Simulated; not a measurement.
# ZnSe2: the cost of one run

Method: DFT PBE, scalar-relativistic, plane waves, PAW.

## Step 1: The starting structure

Symmetry: Pa-3, No. 205, cubic system. The conventional cell has a = 6.374 Å, b = 6.374 Å, c = 6.374 Å, α = 90.00°, β = 90.00°, γ = 90.00°. Zn (site symmetry -3) is surrounded by 6 Se at 2.68 Å. Around Se (site symmetry 3) lie 1 Se at 2.40 Å and 3 Zn at 2.68 Å.

Coordinates:

```
Zn Se
1.0
    -6.37413    6.37413    6.37413
     6.37413   -6.37413    6.37413
     6.37413    6.37413   -6.37413
Zn Se
16 32
Direct
  0.75000 0.25000 0.00000
  0.25000 0.75000 0.00000
  0.25000 0.25000 0.50000
  0.75000 0.75000 0.50000
  0.75000 0.00000 0.25000
  0.25000 0.50000 0.25000
  0.25000 0.00000 0.75000
  0.75000 0.50000 0.75000
  0.50000 0.25000 0.25000
  0.00000 0.75000 0.25000
  0.00000 0.25000 0.75000
  0.50000 0.75000 0.75000
  0.00000 0.00000 0.00000
  0.50000 0.50000 0.00000
  0.50000 0.00000 0.50000
  0.00000 0.50000 0.50000
  0.14148 0.25000 0.00000
  0.64148 0.75000 0.00000
  0.64148 0.25000 0.50000
  0.14148 0.75000 0.50000
  0.25000 0.00000 0.14148
  0.75000 0.50000 0.14148
  0.75000 0.00000 0.64148
  0.25000 0.50000 0.64148
  0.00000 0.14148 0.25000
  0.50000 0.64148 0.25000
  0.50000 0.14148 0.75000
  0.00000 0.64148 0.75000
  0.60852 0.10852 0.10852
  0.10852 0.60852 0.10852
  0.10852 0.10852 0.60852
  0.60852 0.60852 0.60852
  0.35852 0.25000 0.00000
  0.85852 0.75000 0.00000
  0.85852 0.25000 0.50000
  0.35852 0.75000 0.50000
  0.25000 0.00000 0.35852
  0.75000 0.50000 0.35852
  0.75000 0.00000 0.85852
  0.25000 0.50000 0.85852
  0.00000 0.35852 0.25000
  0.50000 0.85852 0.25000
  0.50000 0.35852 0.75000
  0.00000 0.85852 0.75000
  0.39148 0.39148 0.39148
  0.89148 0.89148 0.39148
  0.89148 0.39148 0.89148
  0.39148 0.89148 0.89148
```

The runs take a perfect supercell of 48 atoms; the defect goes to fractional position (0.417, 0.750, 0.000).

## Step 2: The perfect supercell

input.yaml reads:

```yaml
crystal:
  lattice:
    - [-6.374129, 6.374129, 6.374129]
    - [6.374129, -6.374129, 6.374129]
    - [6.374129, 6.374129, -6.374129]
  atoms:
    - { symbol: Zn, position: [0.75, 0.25, 0.0] }
    - { symbol: Zn, position: [0.25, 0.75, 0.0] }
    - { symbol: Zn, position: [0.25, 0.25, 0.5] }
    - { symbol: Zn, position: [0.75, 0.75, 0.5] }
    - { symbol: Zn, position: [0.75, 0.0, 0.25] }
    - { symbol: Zn, position: [0.25, 0.5, 0.25] }
    - { symbol: Zn, position: [0.25, 0.0, 0.75] }
    - { symbol: Zn, position: [0.75, 0.5, 0.75] }
    - { symbol: Zn, position: [0.5, 0.25, 0.25] }
    - { symbol: Zn, position: [0.0, 0.75, 0.25] }
    - { symbol: Zn, position: [0.0, 0.25, 0.75] }
    - { symbol: Zn, position: [0.5, 0.75, 0.75] }
    - { symbol: Zn, position: [0.0, 0.0, 0.0] }
    - { symbol: Zn, position: [0.5, 0.5, 0.0] }
    - { symbol: Zn, position: [0.5, 0.0, 0.5] }
    - { symbol: Zn, position: [0.0, 0.5, 0.5] }
    - { symbol: Se, position: [0.141477, 0.25, 0.0] }
    - { symbol: Se, position: [0.641477, 0.75, 0.0] }
    - { symbol: Se, position: [0.641477, 0.25, 0.5] }
    - { symbol: Se, position: [0.141477, 0.75, 0.5] }
    - { symbol: Se, position: [0.25, 0.0, 0.141477] }
    - { symbol: Se, position: [0.75, 0.5, 0.141477] }
    - { symbol: Se, position: [0.75, 0.0, 0.641477] }
    - { symbol: Se, position: [0.25, 0.5, 0.641477] }
    - { symbol: Se, position: [0.0, 0.141477, 0.25] }
    - { symbol: Se, position: [0.5, 0.641477, 0.25] }
    - { symbol: Se, position: [0.5, 0.141477, 0.75] }
    - { symbol: Se, position: [0.0, 0.641477, 0.75] }
    - { symbol: Se, position: [0.608523, 0.108523, 0.108523] }
    - { symbol: Se, position: [0.108523, 0.608523, 0.108523] }
    - { symbol: Se, position: [0.108523, 0.108523, 0.608523] }
    - { symbol: Se, position: [0.608523, 0.608523, 0.608523] }
    - { symbol: Se, position: [0.358523, 0.25, 0.0] }
    - { symbol: Se, position: [0.858523, 0.75, 0.0] }
    - { symbol: Se, position: [0.858523, 0.25, 0.5] }
    - { symbol: Se, position: [0.358523, 0.75, 0.5] }
    - { symbol: Se, position: [0.25, 0.0, 0.358523] }
    - { symbol: Se, position: [0.75, 0.5, 0.358523] }
    - { symbol: Se, position: [0.75, 0.0, 0.858523] }
    - { symbol: Se, position: [0.25, 0.5, 0.858523] }
    - { symbol: Se, position: [0.0, 0.358523, 0.25] }
    - { symbol: Se, position: [0.5, 0.858523, 0.25] }
    - { symbol: Se, position: [0.5, 0.358523, 0.75] }
    - { symbol: Se, position: [0.0, 0.858523, 0.75] }
    - { symbol: Se, position: [0.391477, 0.391477, 0.391477] }
    - { symbol: Se, position: [0.891477, 0.891477, 0.391477] }
    - { symbol: Se, position: [0.891477, 0.391477, 0.891477] }
    - { symbol: Se, position: [0.391477, 0.891477, 0.891477] }
basis:
  ecutwfc: 420
  fft_grid_basis: typed
kpoints:
  mp_grid: { grid: [1, 1, 1] }
hamiltonian:
  xc: pbe
  pseudopotentials: { kind: paw }
scf:
  occupations: { method: gaussian, width: 0.05 }
output:
  forces: true
  stress: false
  eigenvalues: true
  bader: false
  write_density: true
  volumetric_format: npy
```

Launch:

```
$ dft run input.yaml --threads 8 --pin off --max-ram 16384MiB --backend cpu --events-out ev --progress --plain --runs-dir out
```

**Question.** How long does this run take on 8 threads of Intel Xeon Platinum 8488C (Sapphire Rapids), shared host, and how much memory does it need?

About 7.6 s, with a peak of 1.6 GiB.
